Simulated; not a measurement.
Relaxation of a periodic cell of 49 atoms, Si$_{24}$PC$_{24}$ (host SiC, host structure P6_3mc, interstitial P), to a largest force component of 0.03 eV/Å in at most 60 steps.

Computed with DFT PBE, scalar-relativistic, plane waves, PAW. Settings: PAW set soft_1, cutoff 420 eV, k mesh 2x2x1, gaussian smearing 0.05 eV, spin collinear.

```xyz
49
Lattice="-3.0950 -5.3607 0.0000 4.6425 -2.6803 0.0000 0.0000 0.0000 15.1700" Properties=species:S:1:pos:R:3
Si 0.000 -5.361 1.896
Si 0.000 -5.361 9.481
Si 0.000 -3.574 4.425
Si 1.548 -4.467 12.010
Si 0.000 -3.574 14.537
Si 1.548 -4.467 6.952
C 0.000 -5.361 0.000
C 0.000 -5.361 7.585
C 0.000 -3.574 2.529
C 1.548 -4.467 10.114
C 0.000 -3.574 12.641
C 1.548 -4.467 5.056
Si -1.548 -2.680 1.896
Si -1.548 -2.680 9.481
Si 3.095 -3.574 4.425
Si 0.000 -1.787 12.010
Si 3.095 -3.574 14.537
Si 0.000 -1.787 6.952
C -1.548 -2.680 0.000
C -1.548 -2.680 7.585
C 3.095 -3.574 2.529
C 0.000 -1.787 10.114
C 3.095 -3.574 12.641
C 0.000 -1.787 5.056
Si 1.548 -2.680 1.896
Si 1.548 -2.680 9.481
Si 1.548 -0.893 4.425
Si 3.095 -1.787 12.010
Si 1.548 -0.893 14.537
Si 3.095 -1.787 6.952
C 1.548 -2.680 0.000
C 1.548 -2.680 7.585
C 1.548 -0.893 2.529
C 3.095 -1.787 10.114
C 1.548 -0.893 12.641
C 3.095 -1.787 5.056
Si 0.000 0.000 1.896
Si 0.000 0.000 9.481
Si 1.548 -6.254 4.425
Si -1.548 -4.467 12.010
Si 1.548 -6.254 14.537
Si -1.548 -4.467 6.952
C 0.000 0.000 0.000
C 0.000 0.000 7.585
C 1.548 -6.254 2.529
C -1.548 -4.467 10.114
C 1.548 -6.254 12.641
C -1.548 -4.467 5.056
P 1.608 -0.951 10.683
```

Where does it end, and by what steps?

The forces met the threshold. Limits of this set-up: coarse k mesh, a small cell, in which the defect meets its images, a typed lattice constant that wasn't relaxed here. After 17 steps the energy has fallen by 5.141 eV; P49 moved furthest, 1.08 Å. Parted: C22–Si38 (1.90 → 3.19 Å), Si28–P49 (2.16 → 3.15 Å), C34–P49 (1.80 → 2.48 Å), C35–P49 (1.96 → 2.73 Å), Si38–C46 (1.90 → 2.58 Å). Joined: Si2–Si38 (3.10 → 2.41 Å), Si30–Si38 (3.10 → 2.58 Å).

```json
{"step": "0", "energy less start (eV)": "0.0000", "largest force component (eV/Å)": "3.981", "accepted": "yes"}
{"step": "1", "energy less start (eV)": "-1.4880", "largest force component (eV/Å)": "1.908", "accepted": "yes"}
{"step": "2", "energy less start (eV)": "-2.1223", "largest force component (eV/Å)": "1.172", "accepted": "yes"}
{"step": "3", "energy less start (eV)": "-2.4164", "largest force component (eV/Å)": "1.288", "accepted": "yes"}
{"step": "4", "energy less start (eV)": "-2.6011", "largest force component (eV/Å)": "0.972", "accepted": "yes"}
{"step": "5", "energy less start (eV)": "-3.0218", "largest force component (eV/Å)": "1.255", "accepted": "yes"}
{"step": "6", "energy less start (eV)": "-3.3895", "largest force component (eV/Å)": "1.808", "accepted": "yes"}
{"step": "7", "energy less start (eV)": "-4.0509", "largest force component (eV/Å)": "1.652", "accepted": "yes"}
{"step": "8", "energy less start (eV)": "-4.6361", "largest force component (eV/Å)": "0.733", "accepted": "yes"}
{"step": "9", "energy less start (eV)": "-4.9017", "largest force component (eV/Å)": "1.362", "accepted": "yes"}
{"step": "10", "energy less start (eV)": "-5.0537", "largest force component (eV/Å)": "0.693", "accepted": "yes"}
{"step": "11", "energy less start (eV)": "-5.0755", "largest force component (eV/Å)": "0.815", "accepted": "yes"}
{"step": "12", "energy less start (eV)": "-5.1037", "largest force component (eV/Å)": "0.560", "accepted": "yes"}
{"step": "13", "energy less start (eV)": "-5.1289", "largest force component (eV/Å)": "0.590", "accepted": "yes"}
{"step": "14", "energy less start (eV)": "-5.1361", "largest force component (eV/Å)": "0.219", "accepted": "yes"}
{"step": "15", "energy less start (eV)": "-5.1231", "largest force component (eV/Å)": "0.264", "accepted": "no"}
{"step": "16", "energy less start (eV)": "-5.1412", "largest force component (eV/Å)": "0.037", "accepted": "yes"}
{"step": "17", "energy less start (eV)": "-5.1414", "largest force component (eV/Å)": "0.015", "accepted": "yes"}
```

```xyz
49
Lattice="-3.0950 -5.3607 0.0000 4.6425 -2.6803 0.0000 0.0000 0.0000 15.1700" Properties=species:S:1:pos:R:3
Si 0.021 -5.386 1.924
Si 0.102 -5.285 9.501
Si -0.005 -3.569 4.408
Si 1.638 -4.526 12.073
Si 0.078 -3.632 14.648
Si 1.503 -4.447 6.943
C 0.061 -5.417 0.056
C -0.067 -5.330 7.576
C 0.020 -3.591 2.535
C 1.665 -4.507 10.172
C 0.125 -3.666 12.817
C 1.531 -4.465 5.057
Si -1.529 -2.700 1.913
Si -1.557 -2.748 9.492
Si 3.079 -3.575 4.418
Si 0.085 -1.928 12.158
Si 3.155 -3.619 14.572
Si -0.056 -1.768 6.923
C -1.493 -2.724 0.030
C -1.579 -2.654 7.580
C 3.113 -3.594 2.544
C 0.022 -2.167 10.298
C 3.188 -3.647 12.678
C -0.016 -1.789 5.036
Si 1.575 -2.700 1.924
Si 1.553 -2.794 9.489
Si 1.505 -0.877 4.380
Si 3.205 -1.867 12.047
Si 1.621 -0.952 14.601
Si 2.962 -1.736 6.813
C 1.618 -2.727 0.056
C 1.485 -2.657 7.582
C 1.547 -0.902 2.519
C 2.914 -1.701 10.147
C 1.661 -0.986 12.724
C 3.032 -1.760 4.967
Si 0.014 -0.017 1.900
Si -0.271 0.718 8.965
Si 1.529 -6.247 4.413
Si -1.407 -4.514 12.177
Si 1.603 -6.299 14.572
Si -1.588 -4.419 6.880
C 0.056 -0.044 0.014
C -0.127 0.069 7.291
C 1.564 -6.271 2.541
C -1.213 -4.347 10.349
C 1.640 -6.315 12.678
C -1.555 -4.453 5.012
P 0.741 -0.515 10.201
```

Whether the end is a true minimum wasn't checked by a vibrational analysis.

Run time: 4.5 min on 4 threads of Arm Neoverse V1, on a shared host, peak memory 1.8 GiB.
